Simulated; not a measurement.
**Ir3W: a trial structure relaxed**

Where does Ir3W go from the start given, structure listed in a database for this formula (P6_3/mmc, No. 194)?

Computed with an electronic-structure code (DFT PBE, scalar-relativistic, plane waves, PAW, unless a step's input says otherwise).

### Step 1. The starting structure

It takes space group P6_3/mmc (No. 194, hexagonal). The conventional cell has a = 5.515 Å, b = 5.515 Å, c = 4.409 Å, α = 90.00°, β = 90.00°, γ = 120.00°. Around Ir (site symmetry mm2) lie 8 Ir at 2.72 to 2.76 Å and 4 W at 2.72 to 2.76 Å. W (site symmetry -6m2) has 12 Ir at 2.72 to 2.76 Å as nearest neighbours.

Structure file:

```
CELL_PARAMETERS angstrom
5.51517 0.00000 0.00000
-2.75759 4.77628 0.00000
0.00000 0.00000 4.40917
ATOMIC_POSITIONS crystal
Ir 0.66755 0.83377 0.75000
Ir 0.33245 0.16623 0.25000
Ir 0.83377 0.16623 0.25000
Ir 0.16623 0.33245 0.75000
Ir 0.16623 0.83377 0.75000
Ir 0.83377 0.66755 0.25000
W 0.66667 0.33333 0.75000
W 0.33333 0.66667 0.25000
```

### Step 2. Probe: one point at the start

The input, input.yaml:

```yaml
crystal:
  lattice:
    - [5.5151727665, 0.0, 0.0]
    - [-2.7575863832, 4.776279722, 0.0]
    - [0.0, 0.0, 4.40916781]
  atoms:
    - { symbol: Ir, position: [0.66754859, 0.8337743, 0.75] }
    - { symbol: Ir, position: [0.33245141, 0.1662257, 0.25] }
    - { symbol: Ir, position: [0.8337743, 0.1662257, 0.25] }
    - { symbol: Ir, position: [0.1662257, 0.33245141, 0.75] }
    - { symbol: Ir, position: [0.1662257, 0.8337743, 0.75] }
    - { symbol: Ir, position: [0.8337743, 0.66754859, 0.25] }
    - { symbol: W, position: [0.66666667, 0.33333333, 0.75] }
    - { symbol: W, position: [0.33333333, 0.66666667, 0.25] }
basis:
  ecutwfc: 420
kpoints:
  mp_grid: { grid: [6, 6, 4] }
hamiltonian:
  xc: pbe
scf:
  occupations: { method: gaussian, width: 0.1 }
  lower_state_search: "off"
output:
  forces: true
  stress: true
  eigenvalues: true
```

The run is started by

```bash
$ dft run input.yaml --threads 1 --pin off --max-ram 2560MiB --backend cpu --events-out ev --progress --plain --runs-dir out
```

Standard output (excerpt; [...] marks lines left out):

```text
[...]
SCF converged after 6 iterations
Free energy (F): -92384.334265 eV
[...]
E sigma→0 (E₀):  -92384.317842 eV
Entropy (-TS):   -0.032847 eV (-4.106 meV/atom)
Fermi energy:    25.215120 eV
[...]
--- Forces (eV/Å), atoms counted from 1 ---
  atom   1  Ir    -0.05866188    -0.03386845     0.00000000
  atom   2  Ir     0.05866188     0.03386845     0.00000000
  atom   3  Ir    -0.05866188     0.03386845     0.00000000
  atom   4  Ir     0.00000000     0.06773690     0.00000000
  atom   5  Ir     0.05866188    -0.03386845     0.00000000
  atom   6  Ir    -0.00000000    -0.06773690     0.00000000
  atom   7  W     -0.00000000     0.00000000     0.00000000
  atom   8  W      0.00000000    -0.00000000     0.00000000
[...]
--- Stress (GPa, compression-positive) ---
        4.930739       0.000000       0.000000
       -0.000000       4.930739       0.000000
        0.000000       0.000000       5.545614
  P = ⅓ Tr σ = 5.1357 GPa (51.357 kbar)
--- Band table (eV; the first three rows and the last of 21) ---
[...]
```

Run time: 4.5 s. Hardware: 1 thread of INTEL XEON PLATINUM 8581C at 2.30GHz (Emerald Rapids), shared host; peak memory 0.5 GiB.

Read-out: pressure 5.1 GPa, largest force 0.07 eV/Å, gap on this mesh none (metal). Stress or forces are large, so a loose relaxation on a coarse mesh comes first.

### Step 3. Rough relaxation on the coarse mesh

Changes to input.yaml since step 2:

```diff
@@ -27 +27,6 @@
   eigenvalues: true
+relax:
+  adjacent_minimum: "off"
+  f_tol: 0.04
+  max_steps: 70
+  cell: { stress_tol: 0.4 }
```

The run is started by

```bash
$ dft run input.yaml --threads 1 --pin off --max-ram 2560MiB --backend cpu --events-out ev --progress --plain --runs-dir out
```

Standard output:

```text
Warning: RAYON_NUM_THREADS=1 ignored (pool sized by the plan → 1); use --threads N
Engine: dft, x86_64-unknown-linux-gnu
Pseudopotentials: kind: paw
Pseudopotential: Ir, paw, valence charge 17, recommended cutoff 420 eV (normal), Ir.paw
Pseudopotential: W, paw, valence charge 14, recommended cutoff 420 eV (normal), W.paw
Functional definition: PBE
  parameter kappa = 0.804
  parameter beta = 0.06672455060314922
  exchange = pbe_x(kappa = kappa, mu = beta*pi^2/3)
  correlation = pbe_c(beta = beta)
Crystal: 8 atoms, lattice volume = 116.146 Å³
Basis set: ecut = 420 eV, 2277 PW (Γ), exchange–correlation on 80×80×60 points (8 copies of the dense FFT grid, shifted against one another)
Bands: 78, of which v1, the nominal top of the filled ones, is band 65 counted from 1 (64 counted from 0)
Symmetry: 24 space group operations
Space group: P63/mmc (ITA 194), of the structure as read, at distance tolerance 4.9e-5 Å
k-points: 21 of 144
Non-local potential: Ir, projectors of the file, l = 0: 3, l = 1: 2, l = 2: 2, l = 3: 1
Non-local potential: W, projectors of the file, l = 0: 3, l = 1: 2, l = 2: 2, l = 3: 1
PAW form: soft (Blöchl's): semilocal exchange-correlation on the pseudo side does not see the compensation charge
PAW one-centre angular grid: Ir, 590 points (default); XC on 64 Gauss nodes
PAW one-centre angular grid: W, 590 points (default); XC on 64 Gauss nodes
Initial density: superposition of atomic densities (neutral atoms: chi_scale 0, normalization atom), corrected by the library's trained network
Initial wavefunctions: pseudopotential atomic-orbital guess
Functional: x = pbe(κ = 0.804, μ = 0.2195149727645171), c = pbe(β = 0.06672455060314922)
SCF iter   1: F=—  HF=-92384.318774 eV  |F-HF|=—  |Δ(HF+E_count)|=         —  Δρ=8.06e-3  dr2=2.72e-2  ethr=1.77e-3  ⟨swp⟩=5.0  Hψ=5331  notcnv=0
preconditioner: auto → Kerker (q_TF=auto, 2.780 Å⁻¹)  [metal: Δε(μ)=0.008 eV  Ē_g=6.237 eV  σ=0.100 eV  W_gap=0.04  n_scr=44 (ndim 8)  ℏωp=28.0 eV  f_vac=0.000  D(μ)=6.52/eV (n_scr^D=70)]
SCF iter   2: F=—  HF=-92384.329404 eV  |F-HF|=—  |Δ(HF+E_count)|=   1.06e-2  Δρ=4.70e-3  dr2=9.18e-3  ethr=2.09e-5  ⟨swp⟩=1.9  Hψ=2121  notcnv=0
SCF iter   3: F=—  HF=-92384.334176 eV  |F-HF|=—  |Δ(HF+E_count)|=   4.77e-3  Δρ=4.53e-4  dr2=1.76e-4  ethr=7.06e-6  ⟨swp⟩=2.0  Hψ=2223  notcnv=0
SCF iter   4: F=—  HF=-92384.334181 eV  |F-HF|=—  |Δ(HF+E_count)|=   4.85e-6  Δρ=7.89e-5  dr2=9.26e-6  ethr=1.35e-7  ⟨swp⟩=2.0  Hψ=2208  notcnv=0
SCF iter   5: F=—  HF=-92384.334266 eV  |F-HF|=—  |Δ(HF+E_count)|=   8.48e-5  Δρ=2.66e-5  dr2=8.36e-7  ethr=7.12e-9  ⟨swp⟩=2.0  Hψ=2105  notcnv=0
SCF iter   6: F=-92384.334265 eV  HF=-92384.334265 eV  |F-HF|=1.61e-8  |Δ(HF+E_count)|=   1.43e-7  Δρ=4.86e-6  dr2=3.27e-8  ethr=7.69e-11  ⟨swp⟩=8.0  Hψ=5944  notcnv=0
SCF 1 converged in 6 iterations: F = -92384.334265 eV  dr2 = 3.27e-8
relax step   1: F+E_penalty+E_count = -92384.33426545 eV  Δ(F+E_penalty+E_count) = +0.000e0 eV  max|allowed force component| = 6.774e-2 eV/Å  Δτ_max = 0.0000 Å  P = +5.136 GPa  Ω = 116.146 Å³  (6 SCF iters, dr2 threshold 1.00e-7 eV, accepted)
Crystal: 8 atoms, lattice volume = 121.663 Å³
Basis set: ecut = 420 eV, 2355 PW (Γ), exchange–correlation on 80×80×60 points (8 copies of the dense FFT grid, shifted against one another)
Initial density: handed on by an earlier stage of this run
Initial wavefunctions: those handed on with the density
iter 1 solved again at ethr=4.98e-5 eV; its pass at ethr=3.10e-3 eV (dr2=6.48e-2 eV) is discarded
SCF iter   1: F=—  HF=-92384.233941 eV  |F-HF|=—  |Δ(HF+E_count)|=         —  Δρ=5.15e-3  dr2=6.42e-2  ethr=4.98e-5  ⟨swp⟩=1.0  Hψ=6391  notcnv=0
preconditioner: auto → Kerker (q_TF=auto, 2.759 Å⁻¹)  [metal: Δε(μ)=0.035 eV  Ē_g=5.862 eV  σ=0.100 eV  W_gap=0.19  n_scr=44 (ndim 8)  ℏωp=27.3 eV  f_vac=0.000  D(μ)=7.11/eV (n_scr^D=70)]
SCF iter   2: F=—  HF=-92384.229142 eV  |F-HF|=—  |Δ(HF+E_count)|=   4.80e-3  Δρ=2.63e-3  dr2=1.71e-2  ethr=4.94e-5  ⟨swp⟩=1.0  Hψ=1638  notcnv=0
SCF iter   3: F=—  HF=-92384.227577 eV  |F-HF|=—  |Δ(HF+E_count)|=   1.56e-3  Δρ=2.63e-4  dr2=1.05e-4  ethr=1.32e-5  ⟨swp⟩=1.3  Hψ=1649  notcnv=0
SCF iter   4: F=—  HF=-92384.227652 eV  |F-HF|=—  |Δ(HF+E_count)|=   7.49e-5  Δρ=4.58e-5  dr2=3.79e-6  ethr=8.04e-8  ⟨swp⟩=2.0  Hψ=2312  notcnv=0
iter 5 did not close the SCF: its close was put off for the readings that it lacked (scf_convergence_deferred on its scf_iter line)
SCF iter   5: F=-92384.227652 eV  HF=-92384.227652 eV  |F-HF|=1.27e-7  |Δ(HF+E_count)|=   6.58e-7  Δρ=9.79e-6  dr2=2.17e-7  ethr=2.91e-9  ⟨swp⟩=2.0  Hψ=2297  notcnv=0
SCF iter   6: F=-92384.227652 eV  HF=-92384.227652 eV  |F-HF|=4.80e-9  |Δ(HF+E_count)|=   4.04e-8  Δρ=2.92e-6  dr2=1.18e-8  ethr=1.67e-10  ⟨swp⟩=2.0  Hψ=5070  notcnv=0
the search or the solves at the SCF's close seem to have found levels that the self-consistency loop had missed (the run counts 1). By its estimate they hold under 1e-12 electrons; where the run keeps them, the occupations were computed again with them
SCF 2 converged in 6 iterations: F = -92384.227652 eV  dr2 = 1.18e-8
relax step   2: F+E_penalty+E_count = -92384.22765173 eV  Δ(F+E_penalty+E_count) = +1.066e-1 eV  max|allowed force component| = 2.079e-2 eV/Å  Δτ_max = 0.0043 Å  P = -10.472 GPa  Ω = 121.663 Å³  energy of the carried Pulay correction = -2.841e-3 eV  (6 SCF iters, dr2 threshold 8.00e-7 eV, rejected (line search))
Crystal: 8 atoms, lattice volume = 117.908 Å³
Basis set: ecut = 420 eV, 2307 PW (Γ), exchange–correlation on 80×80×60 points (8 copies of the dense FFT grid, shifted against one another)
iter 1 solved again at ethr=2.30e-5 eV; its pass at ethr=3.10e-3 eV (dr2=3.00e-2 eV) is discarded
SCF iter   1: F=—  HF=-92384.362542 eV  |F-HF|=—  |Δ(HF+E_count)|=         —  Δρ=3.35e-3  dr2=2.61e-2  ethr=2.30e-5  ⟨swp⟩=1.0  Hψ=6308  notcnv=0
preconditioner: auto → Kerker (q_TF=auto, 2.773 Å⁻¹)  [metal: Δε(μ)=0.015 eV  Ē_g=6.097 eV  σ=0.100 eV  W_gap=0.08  n_scr=44 (ndim 8)  ℏωp=27.8 eV  f_vac=0.000  D(μ)=6.51/eV (n_scr^D=70)]
SCF iter   2: F=—  HF=-92384.360531 eV  |F-HF|=—  |Δ(HF+E_count)|=   2.01e-3  Δρ=1.73e-3  dr2=7.17e-3  ethr=2.01e-5  ⟨swp⟩=1.0  Hψ=1638  notcnv=0
SCF iter   3: F=—  HF=-92384.359855 eV  |F-HF|=—  |Δ(HF+E_count)|=   6.76e-4  Δρ=1.76e-4  dr2=4.57e-5  ethr=5.52e-6  ⟨swp⟩=1.3  Hψ=1686  notcnv=0
SCF iter   4: F=—  HF=-92384.359933 eV  |F-HF|=—  |Δ(HF+E_count)|=   7.81e-5  Δρ=3.09e-5  dr2=1.72e-6  ethr=3.52e-8  ⟨swp⟩=2.0  Hψ=2316  notcnv=0
SCF iter   5: F=—  HF=-92384.359932 eV  |F-HF|=—  |Δ(HF+E_count)|=   7.62e-7  Δρ=7.61e-6  dr2=1.34e-7  ethr=1.33e-9  ⟨swp⟩=2.0  Hψ=2283  notcnv=0
SCF iter   6: F=—  HF=-92384.359932 eV  |F-HF|=—  |Δ(HF+E_count)|=   2.89e-8  Δρ=2.16e-6  dr2=6.08e-9  ethr=1.03e-10  ⟨swp⟩=2.0  Hψ=2294  notcnv=0
SCF iter   7: F=-92384.359932 eV  HF=-92384.359932 eV  |F-HF|=2.04e-10  |Δ(HF+E_count)|=  5.97e-10  Δρ=4.90e-7  dr2=3.50e-10  ethr=3.94e-12  ⟨swp⟩=4.0  Hψ=5004  notcnv=0
SCF 3 converged in 7 iterations: F = -92384.359932 eV  dr2 = 3.50e-10
relax step   3: F+E_penalty+E_count = -92384.35993235 eV  Δ(F+E_penalty+E_count) = -2.567e-2 eV  max|allowed force component| = 4.308e-3 eV/Å  Δτ_max = 0.0024 Å  P = -0.326 GPa  Ω = 117.908 Å³  energy of the carried Pulay correction = -9.219e-4 eV  (7 SCF iters, accepted)
Initial wavefunctions: pseudopotential atomic-orbital guess (no wavefunctions were taken with the density)
iter 1 solved again at ethr=5.48e-8 eV; its pass at ethr=3.10e-3 eV (dr2=7.12e-5 eV) is discarded
SCF iter   1: F=—  HF=-92384.360625 eV  |F-HF|=—  |Δ(HF+E_count)|=         —  Δρ=1.34e-4  dr2=7.56e-7  ethr=5.48e-8  ⟨swp⟩=3.8  Hψ=9064  notcnv=0
preconditioner: auto → Kerker (q_TF=auto, 2.773 Å⁻¹)  [metal: Δε(μ)=0.039 eV  Ē_g=6.104 eV  σ=0.100 eV  W_gap=0.22  n_scr=44 (ndim 8)  ℏωp=27.8 eV  f_vac=0.000  D(μ)=6.70/eV (n_scr^D=70)]
SCF iter   2: F=—  HF=-92384.360728 eV  |F-HF|=—  |Δ(HF+E_count)|=   1.02e-4  Δρ=6.84e-5  dr2=2.02e-7  ethr=5.81e-10  ⟨swp⟩=2.4  Hψ=2907  notcnv=0
iter 3 did not close the SCF: its close was put off for the readings that it lacked (scf_convergence_deferred on its scf_iter line)
SCF iter   3: F=-92384.360736 eV  HF=-92384.360736 eV  |F-HF|=2.76e-10  |Δ(HF+E_count)|=   8.50e-6  Δρ=1.04e-6  dr2=3.24e-10  ethr=1.56e-10  ⟨swp⟩=3.0  Hψ=2998  notcnv=0
iter 4 did not close the SCF: its close was put off for the readings that it lacked (scf_convergence_deferred on its scf_iter line)
SCF iter   4: F=-92384.360736 eV  HF=-92384.360736 eV  |F-HF|=2.91e-11  |Δ(HF+E_count)|=  3.49e-10  Δρ=2.90e-7  dr2=4.50e-11  ethr=1.00e-12  ⟨swp⟩=1.0  Hψ=1639  notcnv=0
iter 5 did not close the SCF: its close was put off for the readings that it lacked (scf_convergence_deferred on its scf_iter line)
SCF iter   5: F=-92384.360736 eV  HF=-92384.360736 eV  |F-HF|=2.91e-11  |Δ(HF+E_count)|=  4.37e-11  Δρ=3.76e-8  dr2=1.71e-12  ethr=1.00e-12  ⟨swp⟩=1.0  Hψ=1638  notcnv=0
iter 6 did not close the SCF: its close was put off for the readings that it lacked (scf_convergence_deferred on its scf_iter line)
SCF iter   6: F=-92384.360736 eV  HF=-92384.360736 eV  |F-HF|=5.82e-11  |Δ(HF+E_count)|=  4.37e-11  Δρ=6.85e-9  dr2=3.76e-14  ethr=1.00e-12  ⟨swp⟩=1.0  Hψ=1638  notcnv=0
SCF iter   7: F=-92384.360736 eV  HF=-92384.360736 eV  |F-HF|=1.46e-11  |Δ(HF+E_count)|=  1.46e-11  Δρ=1.57e-9  dr2=2.69e-15  ethr=1.00e-12  ⟨swp⟩=1.0  Hψ=3360  notcnv=0
SCF 4 converged in 7 iterations: F = -92384.360736 eV  dr2 = 2.69e-15
relax step   4: F+E_penalty+E_count = -92384.36073621 eV  Δ(F+E_penalty+E_count) = -8.039e-4 eV  max|allowed force component| = 4.310e-3 eV/Å  Δτ_max = 0.0000 Å  P = -0.336 GPa  Ω = 117.908 Å³  stress off target by 3.70e-1 GPa  SCF on the basis re-selected at this cell (its energy is not comparable with the rows above)  (7 SCF iters)
basis re-selected at this cell: Δ(F+E_penalty+E_count) = -8.039e-4 eV, ΔP = -0.010 GPa vs the last step (what re-selecting the basis moved, of the pressure what is left beyond the Pulay correction that the steps carried, after the strain that the cell walked since its last selection, with what the two solves' SCF thresholds leave and, on support functions, any second-order correction that the steps lacked; it is no measure of the basis error at this ecutwfc). This SCF's stress stands 3.70e-1 GPa from its target on what of the cell is left free (relax.cell.stress_tol is 4.00e-1 GPa) and its largest allowed force component is 4.31e-3 eV/Å (relax.f_tol is 4.00e-2 eV/Å): within both
SCF converged after 7 iterations
Free energy (F): -92384.360736 eV
Harris-Foulkes:  -92384.360736 eV  (|F-HF|=1.46e-11)
Internal energy: -92384.327240 eV  (E = F + TS)
E sigma→0 (E₀):  -92384.343988 eV
Entropy (-TS):   -0.033497 eV (-4.187 meV/atom)
Fermi energy:    24.753292 eV
--- Per-component energies (eV) ---
  E_band       = -724.054315
  E_kinetic    = 4632.980057
  E_local      = -7876.803113  (includes V_loc(G=0)·N_el)
  E_nonlocal   = 432.828009
  E_hartree    = 3002.812520
  E_xc         = -2142.513352
  E_vxc        = -2279.337157  (∫ρ·V_xc dr)
  E_paw        = -72463.821215  (= ΣΔE_a)
  E_vpaw       = -1639.347375  (= ΣTr[D̂ρ^β])
  E_aug_tail   = 0.000226  (compensation charges beyond the density's cutoff)
  E_ewald      = -17969.810371
  E_smearing   = -0.033497  (= −TS)
  E_closure    = 0.000000  (closes the sum)
  Σ components = -92384.360736   (vs F -92384.360736, Δ=0.00e0)
--- Forces (eV/Å), atoms counted from 1 ---
  atom   1  Ir    -0.00373260    -0.00215502    -0.00000000
  atom   2  Ir     0.00373260     0.00215502     0.00000000
  atom   3  Ir    -0.00373260     0.00215502     0.00000000
  atom   4  Ir     0.00000000     0.00431004    -0.00000000
  atom   5  Ir     0.00373260    -0.00215502    -0.00000000
  atom   6  Ir    -0.00000000    -0.00431004     0.00000000
  atom   7  W      0.00000000     0.00000000    -0.00000000
  atom   8  W      0.00000000    -0.00000000     0.00000000
  max |Σ_I F_I| component: 2.31e-18 eV/Å
--- Stress (GPa, compression-positive) ---
       -0.319333       0.000000      -0.000000
        0.000000      -0.319333       0.000000
       -0.000000       0.000000      -0.370069
  P = ⅓ Tr σ = -0.3362 GPa (-3.362 kbar)
--- Band table (eV; the first three rows and the last of 21) ---
  k-point 0: bands = ["-68.0612", "-68.0261", "-68.0261", "-68.0208", "-68.0062", "-68.0062", "-50.0756", "-50.0749", "-25.2119", "-25.1924", "-25.0991", "-25.0476", "-25.0476", "-25.0130", "-25.0130", "-25.0106", "-25.0106", "-24.8892", "-24.7756", "-24.7756", "-24.7155", "-24.7155", "-24.7127", "-24.7046", "-24.7046", "-24.7025", "-14.2961", "-14.2961", "-14.2861", "-14.2861", "-14.2597", "-14.2494", "13.9828", "17.0645", "17.6463", "17.6463", "17.6586", "17.7156", "17.7156", "17.8818", "18.2711", "18.3901", "18.3901", "20.6579", "20.9758", "20.9758", "21.2195", "21.3434", "21.3434", "21.5483", "21.5483", "21.5916", "22.1077", "22.1077", "22.1588", "22.1588", "22.1755", "22.1755", "22.2402", "22.8110", "22.8110", "23.0543", "24.3489", "25.2932", "25.7003", "25.7144", "26.1420", "26.1420", "26.6523", "26.6523", "26.8092", "26.8092", "27.4087", "27.4087", "28.6116", "28.6116", "29.4047", "29.5954"]
  k-point 1: bands = ["-68.0552", "-68.0267", "-68.0232", "-68.0232", "-68.0091", "-68.0091", "-50.0756", "-50.0751", "-25.2092", "-25.1856", "-25.1276", "-25.1276", "-25.0635", "-25.0635", "-25.0512", "-24.8898", "-24.8898", "-24.8636", "-24.7685", "-24.7685", "-24.7604", "-24.7388", "-24.7167", "-24.7167", "-24.7003", "-24.7003", "-14.2929", "-14.2929", "-14.2856", "-14.2856", "-14.2609", "-14.2547", "14.6766", "17.0444", "17.1298", "17.1298", "17.2568", "17.8353", "17.8457", "17.8457", "19.3393", "19.4391", "19.4391", "19.4544", "19.4544", "19.5741", "21.1713", "21.2318", "21.2403", "21.2403", "21.6717", "21.6717", "21.9074", "21.9074", "22.1063", "22.1063", "22.3260", "23.3255", "23.4427", "23.4427", "24.3443", "24.3774", "24.3774", "24.5087", "25.4338", "25.6647", "25.9331", "25.9331", "26.1074", "26.1074", "26.5792", "26.5792", "26.7614", "26.7614", "27.8716", "27.8716", "28.2769", "29.1522"]
  k-point 2: bands = ["-68.0410", "-68.0410", "-68.0162", "-68.0162", "-68.0162", "-68.0162", "-50.0754", "-50.0754", "-25.1977", "-25.1977", "-25.1331", "-25.1331", "-25.1331", "-25.1331", "-24.9058", "-24.9058", "-24.8015", "-24.8015", "-24.7872", "-24.7872", "-24.7872", "-24.7872", "-24.7127", "-24.7127", "-24.7127", "-24.7127", "-14.2874", "-14.2874", "-14.2874", "-14.2874", "-14.2610", "-14.2610", "16.2572", "16.2572", "17.3833", "17.3833", "17.3833", "17.3833", "17.4608", "17.4608", "19.2679", "19.2679", "19.2679", "19.2679", "19.2956", "19.2956", "20.9466", "20.9466", "21.2895", "21.2895", "21.2895", "21.2895", "22.6042", "22.6042", "23.1915", "23.1915", "23.1915", "23.1915", "23.9595", "23.9595", "23.9595", "23.9595", "24.6756", "24.6756", "25.3233", "25.3233", "25.3233", "25.3233", "25.5437", "25.5437", "26.7198", "26.7198", "26.7198", "26.7198", "27.8707", "27.8707", "27.8850", "27.8850"]
  k-point 20: bands = ["-68.0288", "-68.0288", "-68.0284", "-68.0284", "-68.0162", "-68.0162", "-50.0755", "-50.0755", "-25.1005", "-25.1005", "-25.0889", "-25.0889", "-25.0584", "-25.0584", "-24.9221", "-24.9221", "-24.8979", "-24.8979", "-24.8147", "-24.8147", "-24.8132", "-24.8132", "-24.7381", "-24.7381", "-24.7379", "-24.7379", "-14.3035", "-14.3035", "-14.3013", "-14.3013", "-14.2590", "-14.2590", "17.9458", "17.9458", "17.9683", "17.9683", "18.1860", "18.1860", "18.8888", "18.8888", "19.6817", "19.6817", "19.6948", "19.6948", "19.8620", "19.8620", "20.1120", "20.1120", "20.6722", "20.6722", "20.7098", "20.7098", "20.9873", "20.9873", "21.1127", "21.1127", "22.3711", "22.3711", "22.7383", "22.7383", "22.8650", "22.8650", "23.1546", "23.1546", "24.8817", "24.8817", "25.3163", "25.3163", "25.8180", "25.8180", "26.1081", "26.1081", "26.4409", "26.4409", "26.8443", "26.8443", "26.9689", "26.9689"]
--- Relaxed structure (3 steps of the walk, 2 accepted, 1 SCFs on fresh bases) ---
  F+E_penalty+E_count = -92384.36073621 eV   max|allowed force component| = 4.310e-3 eV/Å   (the final SCF, on the basis selected at the relaxed cell)
  cell:  # Å, volume = 117.9081 Å³
    - [5.541727907572445, -2.9006452238395603e-11, 9.495822202481284e-47]
    - [-2.770863953761102, 4.799277148833422, -1.5711361639646822e-35]
    - [0.0, -1.4503763184796603e-35, 4.433252917692752]
  atoms:
    - { symbol: Ir, position: [0.6670459280882259, 0.8335229640441129, 0.7499999999999999] }
    - { symbol: Ir, position: [0.3329540719117739, 0.16647703595588695, 0.24999999999999997] }
    - { symbol: Ir, position: [0.8335229640441133, 0.16647703595588692, 0.24999999999999997] }
    - { symbol: Ir, position: [0.16647703595588692, 0.3329540719117739, 0.7499999999999999] }
    - { symbol: Ir, position: [0.16647703595588698, 0.833522964044113, 0.7499999999999999] }
    - { symbol: Ir, position: [0.8335229640441132, 0.667045928088226, 0.24999999999999997] }
    - { symbol: W, position: [0.6666666666666665, 0.33333333333333326, 0.7499999999999999] }
    - { symbol: W, position: [0.33333333333333326, 0.6666666666666665, 0.24999999999999997] }
```

It took 27 s on 1 thread of INTEL XEON PLATINUM 8581C at 2.30GHz (Emerald Rapids), shared host; peak memory 0.53 GiB.

The steps of the relaxation:

| step | energy from step 1 (eV/cell) | largest force component (eV/Å) | pressure (GPa) | volume (Å³) |
| --- | --- | --- | --- | --- |
| 1 | 0.0000 | 0.0677 | 5.14 | 116.15 |
| 2 | 0.1066 | 0.0208 | -10.47 | 121.66 |
| 3 | -0.0257 | 0.0043 | -0.33 | 117.91 |
| 4 | -0.0265 | 0.0043 | -0.34 | 117.91 |

Step 1 is the start. Step 4 repeats the geometry before it on a plane-wave basis chosen anew for that cell, so its energy need not be comparable with the rows above. Step 2 was tried and not accepted.

|  | before | after | change |
| --- | --- | --- | --- |
| a (Å) | 5.515 | 5.542 | +0.5 % |
| b (Å) | 5.515 | 5.542 | +0.5 % |
| c (Å) | 4.409 | 4.433 | +0.5 % |
| volume (Å³/atom) | 14.52 | 14.74 | +1.5 % |
| shortest distance (Å) | 2.717 | 2.733 | +0.6 % |
| space group (0.01 Å) | P6_3/mmc | P6_3/mmc | same |

The run keeps the 24 symmetry operations of the start, so it could not have lowered the symmetry.

[end of part 1 of 2]
